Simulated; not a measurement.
# KI (Cmcm): scan of the energy under strain, by script

What does a strain cost in KI (Cmcm)? Aim: a scan of the energy under strain, for KI (Cmcm), run from a script.

Computed with an electronic-structure code through its Python package. Level of theory: DFT r2SCAN, plane waves, PAW.

## (1) The structure

The structure is orthorhombic, space group Cmcm (No. 63). Conventional cell: a = 5.025 Å, b = 8.510 Å, c = 8.677 Å, α = 90.00°, β = 90.00°, γ = 90.00°. K (site symmetry 2/m) is surrounded by 6 I at 3.59 to 3.62 Å. I (site symmetry m2m) has 6 K at 3.59 to 3.62 Å in its first shell of neighbours.

The script holds or builds the structure itself.

## (2) The script

Input file strain.py:

```python
'''A shear strain scan of KI.'''

import warnings

import dft as az
import numpy as np
from tabulate import tabulate

OCCUPATIONS = 'gaussian'
WIDTH_EV = 0.02
CUTOFF_EV = 520
KMESH = (6, 6, 4)

vectors0 = np.array([
    [2.51266, -4.255227, 0.0],
    [2.51266, 4.255227, 0.0],
    [0.0, 0.0, 8.676589],
])
sites = [
    ('K', (0.5, 0.5, 0.5)),
    ('K', (0.5, 0.5, 0.0)),
    ('I', (0.84023, 0.15977, 0.25)),
    ('I', (0.15977, 0.84023, 0.75)),
]


def crystal_on(cell):
    crystal = az.Crystal(lattice=az.Lattice.of(cell))
    for symbol, position in sites:
        crystal = crystal.atom(symbol, position)
    return crystal

warnings.simplefilter('ignore', az.DeckWarning)

# clamped ions: the fractional positions stay as typed
values = np.linspace(-0.05, 0.05, 5)
energies = []
for d in values:
    strain = np.array([[0, d / 2, 0], [d / 2, 0, 0], [0, 0, 0]])
    cell = vectors0 @ (np.eye(3) + strain)
    job = (
        crystal_on(cell).calculation()
        .functional(az.Functional.R2SCAN)
        .pseudopotentials('paw')
        .occupations(OCCUPATIONS, width=WIDTH_EV)
        .basis(CUTOFF_EV)
        .kpoints(*KMESH)
        .stress()
    )
    summary = job.run().report
    energies.append(summary['free_energy_ev'] / len(sites))
    s = summary['stress_gpa']
    print(f'd = {d:+.4f}  stress xx yy zz xy (GPa, compression positive): {s[0][0]:8.3f} {s[1][1]:8.3f} {s[2][2]:8.3f} {s[0][1]:8.3f}')
energies = np.array(energies)

print(tabulate(zip(values, 1000 * (energies - energies.min())), headers=['strain', 'dE (meV/atom)'], floatfmt='.3f'))
curvature = 2 * np.polyfit(values, energies, 3)[1]
volume = abs(np.linalg.det(vectors0)) / len(sites)
print(f'd2E/dd2 over the volume: {curvature / volume * 160.21766:.1f} GPa')
```

## (3) The calls as engine input

The package turns the script's settings into the engine's input (first run):

```yaml
crystal:
  lattice:
    - [2.619040675, -4.3180435, 0.0]
    - [2.406279325, 4.192410499999999, 0.0]
    - [0.0, 0.0, 8.676589]
  atoms:
    - { symbol: K, position: [0.5, 0.5, 0.5] }
    - { symbol: K, position: [0.5, 0.5, 0.0] }
    - { symbol: I, position: [0.84023, 0.15977, 0.25] }
    - { symbol: I, position: [0.15977, 0.84023, 0.75] }
basis:
  ecutwfc: 520.0
kpoints:
  mp_grid:
    grid: [6, 6, 4]
hamiltonian:
  xc: r2scan
  pseudopotentials:
    kind: paw
scf:
  occupations:
    method: gaussian
    width: 0.02
output:
  stress: true
```

## (4) Launch

On the command line:

```
$ python strain.py
```

What it wrote:

```text
d = -0.0500  stress xx yy zz xy (GPa, compression positive):   -0.421   -0.360   -0.399    0.311
d = -0.0250  stress xx yy zz xy (GPa, compression positive):   -0.436   -0.378   -0.415    0.155
d = +0.0000  stress xx yy zz xy (GPa, compression positive):   -0.442   -0.384   -0.420    0.000
d = +0.0250  stress xx yy zz xy (GPa, compression positive):   -0.436   -0.378   -0.415   -0.155
d = +0.0500  stress xx yy zz xy (GPa, compression positive):   -0.421   -0.360   -0.399   -0.311
  strain    dE (meV/atom)
--------  ---------------
  -0.050            2.175
  -0.025            0.543
   0.000            0.000
   0.025            0.543
   0.050            2.175
d2E/dd2 over the volume: 6.0 GPa
```

It took 3.3 min on 1 thread of Arm Neoverse V1, shared host; peak memory 1.1 GiB.

## (5) What changed from run to run

The engine's inputs for some of the other runs:

Run 2, against run 1:

```diff
@@ -3,2 +3,2 @@
-    - [2.619040675, -4.3180435, 0.0]
-    - [2.406279325, 4.192410499999999, 0.0]
+    - [2.5658503374999997, -4.28663525, 0.0]
+    - [2.4594696625, 4.2238187499999995, 0.0]
```

Run 4, against run 1:

```diff
@@ -3,2 +3,2 @@
-    - [2.619040675, -4.3180435, 0.0]
-    - [2.406279325, 4.192410499999999, 0.0]
+    - [2.4594696625, -4.2238187499999995, 0.0]
+    - [2.5658503374999997, 4.28663525, 0.0]
```

Run 5, against run 1:

```diff
@@ -3,2 +3,2 @@
-    - [2.619040675, -4.3180435, 0.0]
-    - [2.406279325, 4.192410499999999, 0.0]
+    - [2.406279325, -4.192410499999999, 0.0]
+    - [2.619040675, 4.3180435, 0.0]
```

## (6) The engine's runs

From the records of these 5 runs:

| run | strain | energy from run 3 (meV/atom) | pressure (GPa) | SCF cycles | CPU time (s) |
| --- | --- | --- | --- | --- | --- |
| 1 | -0.050 | 2.18 | -0.39 | 6 | 41 |
| 2 | -0.025 | 0.54 | -0.41 | 6 | 41 |
| 3 | 0.000 | 0.00 | -0.42 | 6 | 28 |
| 4 | 0.025 | 0.54 | -0.41 | 6 | 42 |
| 5 | 0.050 | 2.18 | -0.39 | 6 | 42 |

## (7) Summary of results

```
                  quantity          value
curvature under the strain        6.0 GPa
             runs compared              5
           range of energy  2.18 meV/atom
      lowest point, strain          0.000
```

Against the unstrained cell the energy per atom changes by +2.18 meV at one end of the scan and +2.18 meV at the other, and its second derivative over the volume is 6.0 GPa. What to keep in mind:
- The curvature belongs to this strain pattern and to the cell's stress; it equals a single elastic constant only for simple patterns.
- This cell is a computed structure, which may not be the phase found in nature.
- The ions keep their fractional positions (clamped ions).
